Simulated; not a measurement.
**Na4SeS (P4/mmm): relaxations under a series of pressures**

How does Na4SeS (P4/mmm) give way under pressure? Aim: relaxations under a series of pressures, for Na4SeS (P4/mmm), run from a script.

All numbers are computed with the Python package of the program. Level of theory: DFT PBEsol, plane waves, PAW.

## (1) Starting point

It takes space group P4/mmm (No. 123, tetragonal). Conventional cell: a = 4.693 Å, b = 4.693 Å, c = 6.651 Å, α = 90.00°, β = 90.00°, γ = 90.00°. Na (site symmetry 2mm) is surrounded by 2 S at 2.85 Å and 2 Se at 2.90 Å and 6 Na at 3.24 to 3.41 Å. Se (site symmetry 4/mmm) has 8 Na at 2.90 Å as nearest neighbours. S (site symmetry 4/mmm) is surrounded by 8 Na at 2.85 Å.

No structure file is read: the coordinates are typed or built in the script.

## (2) The code

The input, na4ses.py:

```python
'''Cell of Na4SeS under pressure.'''

import dft as az
import numpy as np
import pandas as pd

def edges_and_angles(cell):
    cell = np.asarray(cell)
    a, b, c = np.linalg.norm(cell, axis=1)
    cosines = cell[1] @ cell[2] / (b * c), cell[0] @ cell[2] / (a * c), cell[0] @ cell[1] / (a * b)
    return (a, b, c, *np.degrees(np.arccos(cosines)))

system = (
    az.Lattice.from_parameters(4.692533, 4.692533, 6.650507, alpha=90.0, beta=90.0, gamma=90.0)
    .atom('Na', (0.5, 0.0, 0.75658))
    .atom('Na', (0.0, 0.5, 0.24342))
    .atom('Na', (0.5, 0.0, 0.24342))
    .atom('Na', (0.0, 0.5, 0.75658))
    .atom('Se', (0.5, 0.5, 0.5))
    .atom('S', (0.0, 0.0, 0.0))
)

base = (
    system.calculation()
    .functional(az.Functional.PBESOL)
    .pseudopotentials('paw')
    .kpoints(mesh=(4, 4, 4))
    .occupations('fixed')
)

# H = F + PV, with 1 GPa A^3 = 1/160.21766 eV
rows = []
for pressure in [0, 2, 4, 6, 8]:
    res = base.relax(cell=True, pressure=pressure, force_tolerance=0.005, max_steps=60).run(threads=1, pin='off')
    cell = res.lattice.cell_ang
    n_atoms = len(res.lattice.sites)
    volume = abs(np.linalg.det(cell)) / n_atoms
    enthalpy = res.report['free_energy_ev'] / n_atoms + pressure * volume / 160.21766
    rows.append((pressure, volume, enthalpy, *edges_and_angles(cell)))
    print(f'{pressure} GPa done: {volume:.4f} A^3/atom')

table = pd.DataFrame(rows, columns=['P_GPa', 'V_A3_atom', 'H_eV_atom', 'a', 'b', 'c', 'alpha', 'beta', 'gamma'])
print(table.round(4).to_string(index=False))
p, v = np.array([row[0] for row in rows], float), np.array([row[1] for row in rows])
print('mean bulk modulus between rows (GPa):', np.round(-np.diff(p) / np.diff(np.log(v)), 1))
```

## (3) The input behind the calls

The package turns the script's settings into the engine's input (first run):

```yaml
crystal:
  lattice:
    a: 4.692533
    b: 4.692533
    c: 6.650507
    alpha: 90.0
    beta: 90.0
    gamma: 90.0
  atoms:
    - { symbol: Na, position: [0.5, 0.0, 0.75658] }
    - { symbol: Na, position: [0.0, 0.5, 0.24342] }
    - { symbol: Na, position: [0.5, 0.0, 0.24342] }
    - { symbol: Na, position: [0.0, 0.5, 0.75658] }
    - { symbol: Se, position: [0.5, 0.5, 0.5] }
    - { symbol: S, position: [0.0, 0.0, 0.0] }
kpoints:
  mp_grid:
    grid: [4, 4, 4]
hamiltonian:
  xc: pbesol
  pseudopotentials:
    kind: paw
scf:
  occupations:
    method: fixed
relax:
  f_tol: 0.005
  max_steps: 60
  cell:
    p_target: 0.0
```

## (4) Running it

Launch:

```
$ python na4ses.py
```

Log:

```text
DeckWarning: basis.ecutwfc = 420 eV, auto-derived from the records' recommended cutoffs: set by Na (normal level)
0 GPa done: 24.3889 A^3/atom
2 GPa done: 22.8431 A^3/atom
4 GPa done: 21.7196 A^3/atom
6 GPa done: 20.8122 A^3/atom
8 GPa done: 20.0820 A^3/atom
 P_GPa  V_A3_atom  H_eV_atom      a      b      c  alpha  beta  gamma
     0    24.3889 -2036.4824 4.6922 4.6922 6.6465   90.0  90.0   90.0
     2    22.8431 -2036.1881 4.5916 4.5916 6.5010   90.0  90.0   90.0
     4    21.7196 -2035.9102 4.5148 4.5148 6.3932   90.0  90.0   90.0
     6    20.8122 -2035.6448 4.4512 4.4512 6.3025   90.0  90.0   90.0
     8    20.0820 -2035.3896 4.3984 4.3984 6.2283   90.0  90.0   90.0
mean bulk modulus between rows (GPa): [30.5 39.7 46.9 56. ]
```

(Warnings from the package without file and line.)

Wall time 1.8 min (1 thread of Arm Neoverse V1, shared host); peak memory 0.54 GiB.

## (5) The runs side by side

The 5 runs, in the order started:

| run | pressure asked (GPa) | energy from run 1 (meV/atom) | final volume (Å³/atom) | pressure (GPa) | gap on the mesh (eV) | SCF cycles in all | CPU time (s) |
| --- | --- | --- | --- | --- | --- | --- | --- |
| 1 | 0 | 0.00 | 24.39 | -0.02 | 2.15 | 17 | 13 |
| 2 | 2 | 9.11 | 22.84 | 2.02 | 2.35 | 30 | 21 |
| 3 | 4 | 29.99 | 21.72 | 4.01 | 2.50 | 31 | 22 |
| 4 | 6 | 58.25 | 20.81 | 6.03 | 2.64 | 31 | 22 |
| 5 | 8 | 90.09 | 20.08 | 7.99 | 2.75 | 37 | 26 |

## (6) The relaxation of run 1, step by step

Step by step:

| step | energy from step 1 (eV/cell) | largest force component (eV/Å) | pressure (GPa) | volume (Å³) |
| --- | --- | --- | --- | --- |
| 1 | 0.0000 | 0.0176 | -0.04 | 146.44 |
| 2 | -0.0002 | 0.0049 | -0.02 | 146.33 |
| 3 | -0.0001 | 0.0049 | -0.02 | 146.33 |

Step 1 is the start. Step 3 repeats the geometry before it on a plane-wave basis chosen anew for that cell, so its energy need not be comparable with the rows above.

«Before» is this run's own start.

|  | before | after | change |
| --- | --- | --- | --- |
| a (Å) | 4.693 | 4.692 | 0.0 % |
| b (Å) | 4.693 | 4.692 | 0.0 % |
| c (Å) | 6.651 | 6.646 | -0.1 % |
| volume (Å³/atom) | 24.41 | 24.39 | -0.1 % |
| shortest distance (Å) | 2.851 | 2.847 | -0.1 % |
| space group (0.01 Å) | P4/mmm | P4/mmm | same |

The run keeps the 16 symmetry operations of the start, so it could not have lowered the symmetry.

## (7) The relaxation of run 5, step by step

The steps of the relaxation:

```csv
step,energy from step 1 (eV/cell),largest force component (eV/Å),pressure (GPa),volume (Å³)
1,0.0000,0.0176,-0.04,146.44
2,0.3051,0.0964,5.53,126.15
3,0.6377,0.1154,8.89,118.69
4,0.5410,0.0284,8.01,120.45
5,0.5389,0.0030,7.99,120.49
6,0.5404,0.0029,7.99,120.49
```

Step 1 is the start. Step 6 repeats the geometry before it on a plane-wave basis chosen anew for that cell, so its energy need not be comparable with the rows above.

«Before» is this run's own start.

|  | before | after | change |
| --- | --- | --- | --- |
| a (Å) | 4.693 | 4.398 | -6.3 % |
| b (Å) | 4.693 | 4.398 | -6.3 % |
| c (Å) | 6.651 | 6.228 | -6.3 % |
| volume (Å³/atom) | 24.41 | 20.08 | -17.7 % |
| shortest distance (Å) | 2.851 | 2.666 | -6.5 % |
| space group (0.01 Å) | P4/mmm | P4/mmm | same |

The run keeps the 16 symmetry operations of the start, so it could not have lowered the symmetry.

Under a set pressure the enthalpy E + pV is minimised, so E itself may rise.

## (8) Outcome

```
                                   quantity           value
bulk modulus between neighbouring pressures  30.5 to 56 GPa
                              runs compared               5
                            range of energy  90.09 meV/atom
```

**Reading.** The crystal stiffens as it is compressed. The volume falls from 24.39 Å³ an atom at 0 GPa to 20.08 at 8 GPa, by 17.7 %. Between 0 and 2 GPa, -V dP/dV is about 31 GPa, a mean over that step. In run 1, over 1 move the cell shrank by 0.1 % in volume, and the space group stayed P4/mmm. In run 5, the volume shrank by 17.7 % over 4 moves under the 8 GPa asked, and the space group stayed P4/mmm. Notes:
- At a fixed pressure a relaxation lowers the enthalpy F + PV, while F alone can rise.
- The structure comes from a database of computed cells and needn't be a stable or known phase.
- Symmetry holds the cell in this phase, so another phase that may be stable under pressure is not reached.
